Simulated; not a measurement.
# CH5MoNO3: a spread of methods and bases, part 2 of 2

Gaussian basis; the settings change from run to run. The steps go on from the part before.

### 6 r2SCAN0/def2-SVP

in.yaml reads:

```yaml
crystal:
  periodic: [false, false, false]
  atoms:
    - {symbol: C, position_ang: [-0.216334, -0.626216, 1.791746]}
    - {symbol: N, position_ang: [-0.201103, 0.007475, 0.520689]}
    - {symbol: Mo, position_ang: [0.361960, 0.083061, -1.107097]}
    - {symbol: O, position_ang: [1.407906, -1.210289, -1.350863]}
    - {symbol: O, position_ang: [1.270528, 1.717980, -1.352318]}
    - {symbol: O, position_ang: [-1.123462, -0.046224, -2.262692]}
    - {symbol: H, position_ang: [0.128351, 0.071002, 2.562451]}
    - {symbol: H, position_ang: [0.425840, -1.514212, 1.806516]}
    - {symbol: H, position_ang: [-1.237604, -0.925121, 2.049740]}
    - {symbol: H, position_ang: [1.278062, 2.411409, -0.690039]}
    - {symbol: H, position_ang: [-2.028844, -0.025865, -1.947434]}
basis:
  gaussian: {orbitals: def2-SVP}
hamiltonian: {xc: {name: r2SCAN0}}
```

On the command line:

```sh
> dft run in.yaml --threads 4 --pin off --events-out ev --progress --plain --max-ram 11315MiB
```

Output (excerpt; [...] marks lines left out):

```text
Functional definition: r2SCAN0
  name "r2SCAN0"
  cite "Bursch, Neugebauer, Ehlert & Grimme, J. Chem. Phys. 156, 134105 (2022) doi:10.1063/5.0086040"
  cite "Furness, Kaplan, Ning, Perdew & Sun, J. Phys. Chem. Lett. 11, 8208 (2020) doi:10.1021/acs.jpclett.0c02405"
  cite "Furness, Kaplan, Ning, Perdew & Sun, J. Phys. Chem. Lett. 11, 9248 (2020) doi:10.1021/acs.jpclett.0c03077"
  parent r2scan
[...]
1391 factors; their error is unknown
[...]
mean field -10595.60294048 eV, -389.3812261049 hartree, gradient 2.6e-5 eV, S^2 0.000000; 0 other end points of the search recorded, 0 dependent functions left out
reference -10595.60296131 eV, -389.3812268704 hartree; 28, 28 occupied and 98, 98 virtual orbitals, 1391 factors
Total energy: -10595.60296131 eV, -389.3812268704 hartree
```

Run time: 3.1 s. Hardware: 4 threads of Arm Neoverse V2, shared host.

### 7 wB97X/x2c-TZVPPall

Set apart from the defaults: unrestricted orbitals.

Changes to in.yaml since step 6:

```diff
@@ -15,3 +15,4 @@
 basis:
-  gaussian: {orbitals: def2-SVP}
-hamiltonian: {xc: {name: r2SCAN0}}
+  gaussian: {orbitals: x2c-TZVPPall}
+magnetization: {spin_polarized: true, initial_magnetization: 0}
+hamiltonian: {xc: {name: wB97X}}
```

The command is unchanged.

Output (excerpt; [...] marks lines left out):

```text
Functional definition: wB97X
  name "wB97X"
  cite "Chai & Head-Gordon, J. Chem. Phys. 128, 084106 (2008) doi:10.1063/1.2834918"
  cite "Becke, J. Chem. Phys. 107, 8554 (1997) doi:10.1063/1.475007"
[...]
  # The coefficients of nought are those of the uniform gas.
[...]
      + exact_x_lr(omega)
[...]
      + integral(e_c_pw_opposite_spin*poly(b97_u_opposite, 1, cos1, cos2, cos3, cos4))
1687 factors; their error is unknown
334 factors; integrals over basis functions are off by at most 1.8e-5 eV
[...]
mean field -118928.19711913 eV, -4370.5306317008 hartree, gradient 8.9e-5 eV, S^2 0.000000; 0 other end points of the search recorded, 0 dependent functions left out
reference -118928.19706038 eV, -4370.5306295417 hartree; 42, 42 occupied and 262, 262 virtual orbitals, 1687 factors
Total energy: -118928.19706038 eV, -4370.5306295417 hartree
Relativity: scalar
```

Run time: 34 s. Hardware: 4 threads of Arm Neoverse V2, shared host; peak memory 1.8 GiB.

⟨S²⟩ 0.000.

### 8 r2SCAN50/def2-TZVPP

Set apart from the defaults: unrestricted orbitals.

Changes to in.yaml since step 7:

```diff
@@ -15,4 +15,4 @@
 basis:
-  gaussian: {orbitals: x2c-TZVPPall}
+  gaussian: {orbitals: def2-TZVPP}
 magnetization: {spin_polarized: true, initial_magnetization: 0}
-hamiltonian: {xc: {name: wB97X}}
+hamiltonian: {xc: {name: r2SCAN50}}
```

Same command.

Output (excerpt; [...] marks lines left out):

```text
Functional definition: r2SCAN50
  name "r2SCAN50"
  cite "Bursch, Neugebauer, Ehlert & Grimme, J. Chem. Phys. 156, 134105 (2022) doi:10.1063/5.0086040"
  cite "Furness, Kaplan, Ning, Perdew & Sun, J. Phys. Chem. Lett. 11, 8208 (2020) doi:10.1021/acs.jpclett.0c02405"
  cite "Furness, Kaplan, Ning, Perdew & Sun, J. Phys. Chem. Lett. 11, 9248 (2020) doi:10.1021/acs.jpclett.0c03077"
  parent r2scan
[...]
1636 factors; their error is unknown
[...]
mean field -10603.59860738 eV, -389.6750614440 hartree, gradient 5.4e-5 eV, S^2 0.000000; 1 other end points of the search recorded, 0 dependent functions left out
reference -10603.59862194 eV, -389.6750619789 hartree; 28, 28 occupied and 253, 253 virtual orbitals, 1636 factors
Total energy: -10603.59862194 eV, -389.6750619789 hartree
```

Run time: 39 s. Hardware: 4 threads of Arm Neoverse V2, shared host; peak memory 1.6 GiB.

⟨S²⟩ 0.000.

### 9 wB97X/STO-3G

Set apart from the defaults: unrestricted orbitals, atoms shaken by 0.08 Å.

in.yaml reads:

```yaml
crystal:
  periodic: [false, false, false]
  atoms:
    - {symbol: C, position_ang: [-0.308104, -0.475435, 1.855718]}
    - {symbol: N, position_ang: [-0.116540, -0.114238, 0.481861]}
    - {symbol: Mo, position_ang: [0.296690, 0.016173, -1.101019]}
    - {symbol: O, position_ang: [1.280240, -1.172578, -1.210741]}
    - {symbol: O, position_ang: [1.215417, 1.677867, -1.228862]}
    - {symbol: O, position_ang: [-1.110833, -0.035112, -2.206119]}
    - {symbol: H, position_ang: [0.168044, 0.141498, 2.579853]}
    - {symbol: H, position_ang: [0.529456, -1.493661, 1.745006]}
    - {symbol: H, position_ang: [-1.282251, -1.004300, 1.973946]}
    - {symbol: H, position_ang: [1.219922, 2.303320, -0.571523]}
    - {symbol: H, position_ang: [-2.014741, 0.102581, -1.753016]}
basis:
  gaussian: {orbitals: STO-3G}
magnetization: {spin_polarized: true, initial_magnetization: 0}
hamiltonian: {xc: {name: wB97X}}
```

The command is unchanged.

Output (excerpt; [...] marks lines left out):

```text
Functional definition: wB97X
  name "wB97X"
  cite "Chai & Head-Gordon, J. Chem. Phys. 128, 084106 (2008) doi:10.1063/1.2834918"
  cite "Becke, J. Chem. Phys. 107, 8554 (1997) doi:10.1063/1.475007"
[...]
  # The coefficients of nought are those of the uniform gas.
[...]
      + exact_x_lr(omega)
[...]
      + integral(e_c_pw_opposite_spin*poly(b97_u_opposite, 1, cos1, cos2, cos3, cos4))
765 factors; integrals over basis functions are off by at most 4.2e-4 eV
205 factors; integrals over basis functions are off by at most 1.0e-6 eV
[...]
mean field -115787.25125777 eV, -4255.1030003053 hartree, gradient 3.9e-5 eV, S^2 0.000000; 0 other end points of the search recorded, 0 dependent functions left out
reference -115787.25123562 eV, -4255.1029994915 hartree; 42, 42 occupied and 15, 15 virtual orbitals, 765 factors
Total energy: -115787.25123562 eV, -4255.1029994915 hartree
```

Wall time 4.2 s (4 threads of Arm Neoverse V2, shared host).

⟨S²⟩ 0.000.

### 10 r2SCAN50/cc-pVTZ-DK

Set apart from the defaults: unrestricted orbitals, atoms shaken by 0.03 Å, a point charge of 2.00 e beside it, D4 dispersion, the search for lower states set to light.

in.yaml reads:

```yaml
crystal:
  periodic: [false, false, false]
  atoms:
    - {symbol: C, position_ang: [-0.195777, -0.637099, 1.768501]}
    - {symbol: N, position_ang: [-0.182013, 0.062488, 0.500513]}
    - {symbol: Mo, position_ang: [0.340383, 0.039863, -1.120145]}
    - {symbol: O, position_ang: [1.380760, -1.231315, -1.383680]}
    - {symbol: O, position_ang: [1.310596, 1.734596, -1.359101]}
    - {symbol: O, position_ang: [-1.134381, -0.027073, -2.304388]}
    - {symbol: H, position_ang: [0.093413, 0.087756, 2.582364]}
    - {symbol: H, position_ang: [0.392784, -1.549001, 1.818245]}
    - {symbol: H, position_ang: [-1.307636, -0.915465, 2.044720]}
    - {symbol: H, position_ang: [1.261407, 2.464436, -0.727373]}
    - {symbol: H, position_ang: [-2.050424, -0.010730, -1.946712]}
basis:
  gaussian: {orbitals: cc-pVTZ-DK, point_charges: [{charge: 2.00, position_ang: [3.917, -0.962, -0.669]}]}
magnetization: {spin_polarized: true, initial_magnetization: 0}
hamiltonian: {xc: {name: r2SCAN50}, dispersion: d4}
scf: {lower_state_search: light}
output: {forces: true}
```

Launched as before.

Output (excerpt; [...] marks lines left out):

```text
Functional definition: r2SCAN50
  name "r2SCAN50"
  cite "Bursch, Neugebauer, Ehlert & Grimme, J. Chem. Phys. 156, 134105 (2022) doi:10.1063/5.0086040"
  cite "Furness, Kaplan, Ning, Perdew & Sun, J. Phys. Chem. Lett. 11, 8208 (2020) doi:10.1021/acs.jpclett.0c02405"
  cite "Furness, Kaplan, Ning, Perdew & Sun, J. Phys. Chem. Lett. 11, 9248 (2020) doi:10.1021/acs.jpclett.0c03077"
  parent r2scan
[...]
2088 factors; their error is unknown
[...]
mean field -118918.08767206 eV, -4370.1591163734 hartree, gradient 6.5e-6 eV, S^2 0.000000; 2 other end points of the search recorded, 0 dependent functions left out
[...]
reference -118918.08769252 eV, -4370.1591171252 hartree; 42, 42 occupied and 255, 255 virtual orbitals, 2088 factors
Total energy: -118918.17535308 eV, -4370.1623385915 hartree
Relativity: scalar
Atom 0 at    -0.195777    -0.637099     1.768501 Å, force    -2.574781     1.110850     1.413430 eV/Å
Atom 1 at    -0.182013     0.062488     0.500513 Å, force     0.544302    -1.748413    -0.041244 eV/Å
Atom 2 at     0.340383     0.039863    -1.120145 Å, force    -2.803005     5.423525    -0.662630 eV/Å
Atom 3 at     1.380760    -1.231315    -1.383680 Å, force     4.766422    -2.219915     0.491664 eV/Å
Atom 4 at     1.310596     1.734596    -1.359101 Å, force    -0.642026    -1.955666     0.742353 eV/Å
Atom 5 at    -1.134381    -0.027073    -2.304388 Å, force     0.314091    -0.062388     2.327769 eV/Å
Atom 6 at     0.093413     0.087756     2.582364 Å, force    -0.160803    -0.885418    -1.014543 eV/Å
Atom 7 at     0.392784    -1.549001     1.818245 Å, force     0.113470     0.261124    -0.363657 eV/Å
Atom 8 at    -1.307636    -0.915465     2.044720 Å, force     2.332687     0.592297    -0.795629 eV/Å
Atom 9 at     1.261407     2.464436    -0.727373 Å, force    -0.205673    -0.633024    -0.504821 eV/Å
Atom 10 at    -2.050424    -0.010730    -1.946712 Å, force     1.256819     0.123847    -0.703814 eV/Å
Dipole moment:    -1.931646     0.583495     0.960563 e Å
```

Wall time 82 s (4 threads of Arm Neoverse V2, shared host); peak memory 2.4 GiB.

Largest force 6.141 eV/Å, dipole 10.73 D, ⟨S²⟩ 0.000.

### 11 All runs side by side

```tsv
level	charge	multiplicity	geometry	functions	energy (eV)	time
wPBEh/ANO-RCC-VTZP	0	1	relaxed	288	-118907.540	14 s
RPBE/def2-TZVP	0	1	scaled	225	-10612.284	9.5 s
B3LYP/cc-pVTZ-DK	0	1	shaken, point charge	297	-118919.213	13 s
r2SCAN/def2-mTZVP	0	1	relaxed	158	-10609.139	2 s
r2SCAN0/def2-SVP	0	1	relaxed	126	-10595.603	3.1 s
wB97X/x2c-TZVPPall	0	1	relaxed	304	-118928.197	34 s
r2SCAN50/def2-TZVPP	0	1	relaxed	281	-10603.599	39 s
wB97X/STO-3G	0	1	shaken	57	-115787.251	4.2 s
r2SCAN50/cc-pVTZ-DK	0	1	shaken, point charge	297	-118918.175	82 s
```

### 12 Results

The summary covers parts 1 to 2.

| quantity | value |
| --- | --- |
| runs | 9 |
| quickest | r2SCAN/def2-mTZVP, 2 s |
| slowest | r2SCAN50/cc-pVTZ-DK, 82 s |
| spread of total energies, same state and geometry | 108332.6 eV |

**Reading.** Run time spans a factor of 40, from r2SCAN/def2-mTZVP to r2SCAN50/cc-pVTZ-DK. The jobs differ in tasks and options as well as level. Total energies at one charge and spin differ by 108333 eV between levels, so only differences within one level mean anything. Some of these runs are scalar-relativistic and others not, which shifts the totals of all-electron atoms past neon by several eV an atom and more; core potentials, where a basis has them, take the core out of the total altogether. At the PBE0-D4/def2-TZVP geometry and in the same state, the sound runs without point charges leave forces up to 1.17 eV/Å (r2SCAN/def2-mTZVP), against 5.9 eV/Å where the atoms were moved.
